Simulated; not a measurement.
# Se: stress in a strained cell

Se is deformed so: equal xx and yy strain of +2 %. What stress and forces result, by LAPW, PAW and all-electron datasets made for the crystal?

Program: an electronic-structure code. Level of theory: DFT PBE, scalar-relativistic. These are calculated values, not measurements.

## (1) Starting point

The structure is trigonal, space group P3_221 (No. 154). Conventional cell: a = 4.355 Å, b = 4.355 Å, c = 4.949 Å, α = 90.00°, β = 90.00°, γ = 120.00°. Around Se (site symmetry 2) lie 2 Se at 2.32 Å.

Structure file:

```
CELL_PARAMETERS angstrom
4.35517 0.00000 0.00000
-2.17758 3.77169 0.00000
0.00000 0.00000 4.94945
ATOMIC_POSITIONS crystal
Se 0.21700 0.00000 0.16667
Se 0.00000 0.21700 0.83333
Se 0.78300 0.78300 0.50000
```

Atoms are numbered in the order of the input: Se1, Se2, Se3.

## (2) After the deformation

Space group P3_221 before, P3_221 after.

## (3) LAPW, all electrons

Contents of input.yaml:

```yaml
crystal:
  lattice:
    - [4.4422730712, 0.0, 0.0]
    - [-2.2211365356, 3.8471213302, 0.0]
    - [0.0, 0.0, 4.94945]
  atoms:
    - { symbol: Se, position: [0.217, 0.0, 0.1666666667] }
    - { symbol: Se, position: [0.0, 0.217, 0.8333333333] }
    - { symbol: Se, position: [0.783, 0.783, 0.5] }
kpoints:
  mp_grid: { grid: [8, 8, 6] }
  band_path:
    path:
      - [0.0, 0.0, 0.0]
      - [0.5, 0.0, 0.0]
      - [0.3333333333, 0.3333333333, 0.0]
      - [0.0, 0.0, 0.0]
      - [0.0, 0.0, 0.5]
      - [0.5, 0.0, 0.5]
      - [0.3333333333, 0.3333333333, 0.5]
      - [0.0, 0.0, 0.5]
      - [0.5, 0.0, 0.5]
    npoints: 5
scf:
  occupations: { method: fermi_dirac, width: 0.03 }
hamiltonian:
  xc: pbe
  pseudopotentials: { kind: all_electron, lapw: { basis_error: 0.0005 } }
output:
  forces: true
  stress: true
  eigenvalues: true
```

Run with:

```sh
$ dft run input.yaml --threads 1 --pin off --max-ram 4096MiB --backend cpu --events-out ev --progress --plain --runs-dir out
```

The program printed:

```text
LAPW: plane waves up to 9.771 Å⁻¹, error target 5.0e-4 eV per atom; small_component_spin mean_spin; Se in spheres of 1.174 Å, 24 of its electrons in bands, Dirac shells []
Engine: dft
Pseudopotentials: kind: all_electron
Pseudopotential: Se, LAPW, valence charge 24, Koelling and Harmon's equation, gaussian nucleus
Functional definition: PBE
  parameter kappa = 0.804
  parameter beta = 0.06672455060314922
  exchange = pbe_x(kappa = kappa, mu = beta*pi^2/3)
  correlation = pbe_c(beta = beta)
Crystal: 3 atoms, lattice volume = 84.586 Å³
Basis set: ecut = 363.7757710278899 eV, 1299 PW (Γ), exchange–correlation at level 2
Bands: 44, of which v1, the nominal top of the filled ones, is band 36 counted from 1 (35 counted from 0)
Symmetry: 6 space group operations
Space group: P3221 (ITA 154), of the structure as read, at distance tolerance 4.4e-5 Å
k-points: 50 of 384 (time reversal used)
Non-local potential: Se, projectors of the file, none
Initial density: superposition of atomic densities (chi_scale 0.1, normalization cell)
Initial wavefunctions: plane waves of lowest kinetic energy (no species holds an atomic orbital)
Functional: x = pbe(κ = 0.804, μ = 0.2195149727645171), c = pbe(β = 0.06672455060314922)
iter 1 solved again at ethr=3.76e-4 eV; its pass at ethr=1.00e-1 eV (dr2=2.71e-1 eV) is discarded
SCF iter   1: F=—  HF=-198377.018860 eV  |F-HF|=—  |Δ(HF+E_count)|=         —  Δρ=2.12e-2  dr2=2.70e-1  ethr=3.76e-4  ⟨swp⟩=2.5  Hψ=13697  notcnv=0
preconditioner: auto → Resta (q_TF=auto, 2.656 Å⁻¹)  ε∞=2.9  [insulator: Δε(μ)=1.308 eV  Ē_g=12.290 eV  σ=0.030 eV  W_gap=1.00  n_scr=22 (ndim 8)  ℏωp=17.1 eV  f_vac=0.205  D(μ)=0.00/eV (n_scr^D=0)  ε∞_Penn≈2.9]
SCF iter   2: F=—  HF=-198376.956778 eV  |F-HF|=—  |Δ(HF+E_count)|=   6.21e-2  Δρ=1.19e-2  dr2=9.24e-2  ethr=3.75e-4  ⟨swp⟩=2.0  Hψ=6350  notcnv=0
iter 3 solved again at ethr=4.01e-6 eV; its pass at ethr=1.28e-4 eV (dr2=2.89e-3 eV) is discarded
SCF iter   3: F=—  HF=-198376.944139 eV  |F-HF|=—  |Δ(HF+E_count)|=   1.26e-2  Δρ=1.84e-3  dr2=2.87e-3  ethr=4.01e-6  ⟨swp⟩=2.0  Hψ=10800  notcnv=0
SCF iter   4: F=—  HF=-198376.948277 eV  |F-HF|=—  |Δ(HF+E_count)|=         —  Δρ=5.25e-4  dr2=3.33e-4  ethr=3.99e-6  ⟨swp⟩=2.1  Hψ=6011  notcnv=0
the basis was enlarged: its passes take 735.7 KiB over the memory plan, 1 of 1 planned eigensolver slots
SCF iter   5: F=—  HF=-198376.948265 eV  |F-HF|=—  |Δ(HF+E_count)|=   1.20e-5  Δρ=1.97e-4  dr2=4.25e-5  ethr=4.62e-7  ⟨swp⟩=3.0  Hψ=6407  notcnv=0
SCF iter   6: F=—  HF=-198376.948318 eV  |F-HF|=—  |Δ(HF+E_count)|=   5.28e-5  Δρ=7.32e-5  dr2=6.47e-6  ethr=5.90e-8  ⟨swp⟩=3.0  Hψ=6306  notcnv=0
SCF iter   7: F=—  HF=-198376.948322 eV  |F-HF|=—  |Δ(HF+E_count)|=   4.10e-6  Δρ=4.17e-5  dr2=1.86e-6  ethr=8.98e-9  ⟨swp⟩=3.0  Hψ=6238  notcnv=0
SCF iter   8: F=—  HF=-198376.948327 eV  |F-HF|=—  |Δ(HF+E_count)|=   5.19e-6  Δρ=1.04e-5  dr2=1.25e-7  ethr=2.59e-9  ⟨swp⟩=3.0  Hψ=6387  notcnv=0
SCF iter   9: F=-198376.948328 eV  HF=-198376.948328 eV  |F-HF|=6.98e-9  |Δ(HF+E_count)|=   3.57e-7  Δρ=2.16e-6  dr2=4.55e-9  ethr=1.74e-10  ⟨swp⟩=3.0  Hψ=6395  notcnv=0
SCF 1 converged in 9 iterations: F = -198376.948328 eV  dr2 = 4.55e-9
NSCF: frozen V_eff on 41 k-points
SCF converged after 9 iterations
Free energy (F): -198376.948328 eV
Harris-Foulkes:  -198376.948328 eV  (|F-HF|=6.98e-9)
Internal energy: -198376.948328 eV  (E = F + TS)
E sigma→0 (E₀):  -198376.948328 eV
Fermi energy:    7.555652 eV
--- Per-component energies (eV) ---
  E_band       = -4965.385914
  E_kinetic    = 203083.447168
  E_xc         = -7185.655800
  E_electrostatic = -394274.739696  (all electrons and nuclei)
  E_smearing   = -0.000000  (= −TS)
  E_closure    = 0.000000  (closes the sum)
  E_atoms      = -198366.516022  (free atoms, spherical and without spin; not in F)
  Σ components = -198376.948328   (vs F -198376.948328, Δ=0.00e0)
  Basis errors (estimates in eV, not in F): energy 2.8e-4 per atom: plane waves 2.6e-4 (1.5e-4 summed), levels above the bands 7.7e-121, relativity 5.2e-8, radial functions 1.7e-5, core shells 1.6e-10; eigenvalues (radial functions only) 2.4e-7; not estimated: angular momenta, meshes, grids; target (lapw.basis_error) 5.0e-4; muffin-tin radii Se 1.174 Å
--- Forces (eV/Å), atoms counted from 1 ---
  atom   1  Se     0.71590130    -0.00000000     0.00000000
  atom   2  Se    -0.35795065     0.61998871    -0.00000000
  atom   3  Se    -0.35795065    -0.61998871     0.00000000
  max |Σ_I F_I| component: 5.55e-17 eV/Å
--- Stress (GPa, compression-positive) ---
        2.784067       0.000000      -0.000000
        0.000000       2.784067      -0.000000
       -0.000000       0.000000       4.717675
  P = ⅓ Tr σ = 3.4286 GPa (34.286 kbar)
--- Band table (eV; the first three rows and the last of 50) ---
  k-point 0: bands = ["-201.4104", "-201.4100", "-201.4100", "-140.9897", "-140.9897", "-140.9866", "-140.9275", "-140.9256", "-140.9256", "-140.7140", "-140.7140", "-140.7139", "-41.2578", "-41.2578", "-41.2161", "-41.2077", "-41.2077", "-41.1558", "-41.0502", "-41.0444", "-41.0444", "-40.9993", "-40.9993", "-40.9954", "-40.9767", "-40.9471", "-40.9471", "-8.9123", "-4.7591", "-4.7591", "3.0229", "3.0229", "3.2713", "4.8679", "4.8679", "6.5741", "9.0147", "9.0147", "9.3319", "12.9008", "13.4776", "13.4776", "15.3704", "15.6982"]
  k-point 1: bands = ["-201.4104", "-201.4101", "-201.4099", "-140.9902", "-140.9890", "-140.9867", "-140.9274", "-140.9260", "-140.9253", "-140.7140", "-140.7140", "-140.7139", "-41.2684", "-41.2453", "-41.2169", "-41.2120", "-41.2015", "-41.1593", "-41.0500", "-41.0463", "-41.0424", "-41.0005", "-40.9980", "-40.9955", "-40.9748", "-40.9516", "-40.9440", "-8.7794", "-5.8686", "-3.6823", "2.6285", "3.2510", "3.3311", "4.9477", "5.1207", "6.3540", "8.7764", "8.8108", "9.0867", "13.5447", "13.7027", "14.0303", "14.5040", "15.1454"]
  k-point 2: bands = ["-201.4103", "-201.4102", "-201.4099", "-140.9906", "-140.9883", "-140.9871", "-140.9272", "-140.9265", "-140.9251", "-140.7140", "-140.7140", "-140.7140", "-41.2754", "-41.2335", "-41.2195", "-41.2146", "-41.1927", "-41.1688", "-41.0496", "-41.0479", "-41.0409", "-41.0014", "-40.9970", "-40.9958", "-40.9700", "-40.9572", "-40.9421", "-8.3854", "-6.8904", "-2.8273", "2.1623", "3.4174", "3.4596", "5.1780", "5.6011", "5.8760", "8.4255", "8.4605", "8.6542", "13.5437", "14.1300", "14.7921", "14.9136", "15.2091"]
  k-point 49: bands = ["-201.4103", "-201.4103", "-201.4098", "-140.9907", "-140.9876", "-140.9876", "-140.9269", "-140.9269", "-140.9251", "-140.7140", "-140.7140", "-140.7140", "-41.2778", "-41.2245", "-41.2245", "-41.2154", "-41.1812", "-41.1812", "-41.0491", "-41.0490", "-41.0402", "-41.0020", "-40.9961", "-40.9961", "-40.9644", "-40.9643", "-40.9405", "-7.4394", "-7.3970", "-3.4508", "1.1937", "2.1733", "2.2321", "5.9137", "6.3575", "6.8543", "8.1692", "9.7714", "9.9266", "13.4224", "14.6901", "15.5240", "15.7822", "17.2223"]
```

Run time: 2.2 min. Hardware: 1 thread of Arm Neoverse V1, shared host; peak memory 0.51 GiB.

In short: pressure 3.43 GPa; gap 1.09 eV, indirect from L to H; largest force 0.716 eV/Å.

## (4) PAW with frozen cores

Contents of input.yaml:

```yaml
crystal:
  lattice:
    - [4.4422730712, 0.0, 0.0]
    - [-2.2211365356, 3.8471213302, 0.0]
    - [0.0, 0.0, 4.94945]
  atoms:
    - { symbol: Se, position: [0.217, 0.0, 0.1666666667] }
    - { symbol: Se, position: [0.0, 0.217, 0.8333333333] }
    - { symbol: Se, position: [0.783, 0.783, 0.5] }
kpoints:
  mp_grid: { grid: [8, 8, 6] }
scf:
  occupations: { method: fermi_dirac, width: 0.03 }
hamiltonian:
  xc: pbe
  pseudopotentials: { kind: paw }
output:
  forces: true
  stress: true
  eigenvalues: true
  efg: { contact_densities: true }
```

Run with:

```sh
$ dft run input.yaml --threads 1 --pin off --max-ram 4096MiB --backend cpu --events-out ev --progress --plain --runs-dir out
```

The program printed:

```text
[... 1 set-up line as earlier in the session ...]
Pseudopotentials: kind: paw
Pseudopotential: Se, paw, valence charge 16, recommended cutoff 420 eV (normal)
[... 5 set-up lines as earlier in the session ...]
Crystal: 3 atoms, lattice volume = 84.586 Å³
Basis set: ecut = 420 eV, 1631 PW (Γ), exchange–correlation on 60×60×72 points (8 copies of the dense FFT grid, shifted against one another)
Bands: 29, of which v1, the nominal top of the filled ones, is band 24 counted from 1 (23 counted from 0)
[... 2 set-up lines as earlier in the session ...]
k-points: 50 of 384 (time reversal used)
Non-local potential: Se, projectors of the file, l = 0: 2, l = 1: 2, l = 2: 3, l = 3: 1
PAW form: soft (Blöchl's): semilocal exchange-correlation on the pseudo side does not see the compensation charge
PAW one-centre angular grid: Se, 590 points (default); XC on 64 Gauss nodes
Initial density: superposition of atomic densities (neutral atoms: chi_scale 0, normalization atom), corrected by the library's trained network
Initial wavefunctions: pseudopotential atomic-orbital guess
[... 1 set-up line as earlier in the session ...]
SCF iter   1: F=—  HF=-16407.179328 eV  |F-HF|=—  |Δ(HF+E_count)|=         —  Δρ=1.20e-3  dr2=6.73e-4  ethr=1.77e-3  ⟨swp⟩=6.2  Hψ=6288  notcnv=0
preconditioner: auto → Resta (q_TF=auto, 2.482 Å⁻¹)  ε∞=3.7  [insulator: Δε(μ)=1.193 eV  Ē_g=10.500 eV  σ=0.030 eV  W_gap=1.00  n_scr=20 (ndim 8)  ℏωp=17.1 eV  f_vac=0.118  D(μ)=0.00/eV (n_scr^D=0)  ε∞_Penn≈3.7]
SCF iter   2: F=—  HF=-16407.179819 eV  |F-HF|=—  |Δ(HF+E_count)|=   4.91e-4  Δρ=7.35e-4  dr2=2.55e-4  ethr=1.40e-6  ⟨swp⟩=2.0  Hψ=3231  notcnv=0  defer=32
SCF iter   3: F=—  HF=-16407.180149 eV  |F-HF|=—  |Δ(HF+E_count)|=   3.30e-4  Δρ=3.23e-4  dr2=5.66e-5  ethr=5.31e-7  ⟨swp⟩=3.0  Hψ=2603  notcnv=0  defer=32
SCF iter   4: F=—  HF=-16407.180252 eV  |F-HF|=—  |Δ(HF+E_count)|=   1.03e-4  Δρ=5.76e-5  dr2=2.06e-6  ethr=1.18e-7  ⟨swp⟩=2.0  Hψ=1853  notcnv=0  defer=32
SCF iter   5: F=—  HF=-16407.180253 eV  |F-HF|=—  |Δ(HF+E_count)|=   1.12e-6  Δρ=1.10e-5  dr2=1.30e-7  ethr=4.30e-9  ⟨swp⟩=2.0  Hψ=2603  notcnv=0  defer=32
SCF iter   6: F=-16407.180253 eV  HF=-16407.180253 eV  |F-HF|=4.41e-9  |Δ(HF+E_count)|=   1.76e-7  Δρ=2.95e-6  dr2=8.99e-9  ethr=2.08e-10  ⟨swp⟩=7.1  Hψ=6305  notcnv=0
SCF 1 converged in 6 iterations: F = -16407.180253 eV  dr2 = 8.99e-9
SCF converged after 6 iterations
Free energy (F): -16407.180253 eV
Harris-Foulkes:  -16407.180253 eV  (|F-HF|=4.41e-9)
Internal energy: -16407.180253 eV  (E = F + TS)
E sigma→0 (E₀):  -16407.180253 eV
Fermi energy:    7.041204 eV
--- Per-component energies (eV) ---
  E_band       = -1245.549062
  E_kinetic    = 352.875026
  E_local      = -7933.179445  (includes V_loc(G=0)·N_el)
  E_nonlocal   = -1783.454115
  E_hartree    = 3878.843198
  E_xc         = -311.321548
  E_vxc        = -292.626559  (∫ρ·V_xc dr)
  E_paw        = -5735.720671  (= ΣΔE_a)
  E_vpaw       = 653.147608  (= ΣTr[D̂ρ^β])
  E_aug_tail   = -0.001820  (compensation charges beyond the density's cutoff)
  E_ewald      = -4875.220879
  E_smearing   = -0.000000  (= −TS)
  E_closure    = -0.000000  (closes the sum)
  Σ components = -16407.180253   (vs F -16407.180253, Δ=0.00e0)
--- Forces (eV/Å), atoms counted from 1 ---
  atom   1  Se     0.72186091     0.00000000     0.00000000
  atom   2  Se    -0.36093046     0.62514989    -0.00000000
  atom   3  Se    -0.36093046    -0.62514989    -0.00000000
  max |Σ_I F_I| component: 4.63e-18 eV/Å
--- Stress (GPa, compression-positive) ---
        2.792589       0.000000      -0.000000
        0.000000       2.792589       0.000000
       -0.000000       0.000000       4.736964
  P = ⅓ Tr σ = 3.4407 GPa (34.407 kbar)
--- PAW observables at the nuclei: V_zz in 10²¹ V/m², potentials from the cell's mean, atoms counted from 1 ---
  atom   1  Se V_zz =   -52.544291   η = 0.3632   by run symmetry: allowed
            electrostatic potential = -4707.273651 V   contact ρ = 262902.601644 e/Å³
  atom   2  Se V_zz =   -52.544291   η = 0.3632   by run symmetry: allowed
            electrostatic potential = -4707.273651 V   contact ρ = 262902.601642 e/Å³
  atom   3  Se V_zz =   -52.544291   η = 0.3632   by run symmetry: allowed
            electrostatic potential = -4707.273651 V   contact ρ = 262902.601642 e/Å³
--- Band table (eV; the first three rows and the last of 50) ---
  k-point 0: bands = ["-41.7770", "-41.7770", "-41.7353", "-41.7269", "-41.7269", "-41.6750", "-41.5516", "-41.5456", "-41.5456", "-41.4956", "-41.4956", "-41.4916", "-41.4688", "-41.4393", "-41.4393", "-9.4287", "-5.2728", "-5.2728", "2.5097", "2.5097", "2.7580", "4.3577", "4.3577", "6.0650", "8.4969", "8.4969", "8.8175", "12.3891", "12.9650"]
  k-point 1: bands = ["-41.7878", "-41.7645", "-41.7361", "-41.7312", "-41.7207", "-41.6785", "-41.5514", "-41.5475", "-41.5437", "-41.4968", "-41.4944", "-41.4917", "-41.4670", "-41.4439", "-41.4360", "-9.2957", "-6.3833", "-4.1948", "2.1140", "2.7386", "2.8180", "4.4378", "4.6104", "5.8446", "8.2593", "8.2933", "8.5726", "13.0326", "13.1897"]
  k-point 2: bands = ["-41.7948", "-41.7527", "-41.7387", "-41.7338", "-41.7118", "-41.6879", "-41.5510", "-41.5492", "-41.5423", "-41.4977", "-41.4933", "-41.4920", "-41.4624", "-41.4497", "-41.4341", "-8.9015", "-7.4057", "-3.3384", "1.6462", "2.9053", "2.9468", "4.6681", "5.0910", "5.3661", "7.9091", "7.9435", "8.1400", "13.0314", "13.6177"]
  k-point 49: bands = ["-41.7973", "-41.7438", "-41.7437", "-41.7346", "-41.7001", "-41.7001", "-41.5504", "-41.5503", "-41.5416", "-41.4983", "-41.4924", "-41.4924", "-41.4569", "-41.4568", "-41.4324", "-7.9554", "-7.9131", "-3.9606", "0.6777", "1.6613", "1.7202", "5.4029", "5.8477", "6.3454", "7.6493", "9.2557", "9.4108", "12.9095", "14.1767"]
```

Wall time 11 s (1 thread of Arm Neoverse V1, shared host); peak memory 0.36 GiB.

Read from it: pressure 3.44 GPa; gap on the k mesh 1.20 eV; largest force 0.722 eV/Å; Vzz Se1 -52.5 (η = 0.36) (10²¹ V/m²).

(Continued in part 2 of 2.)
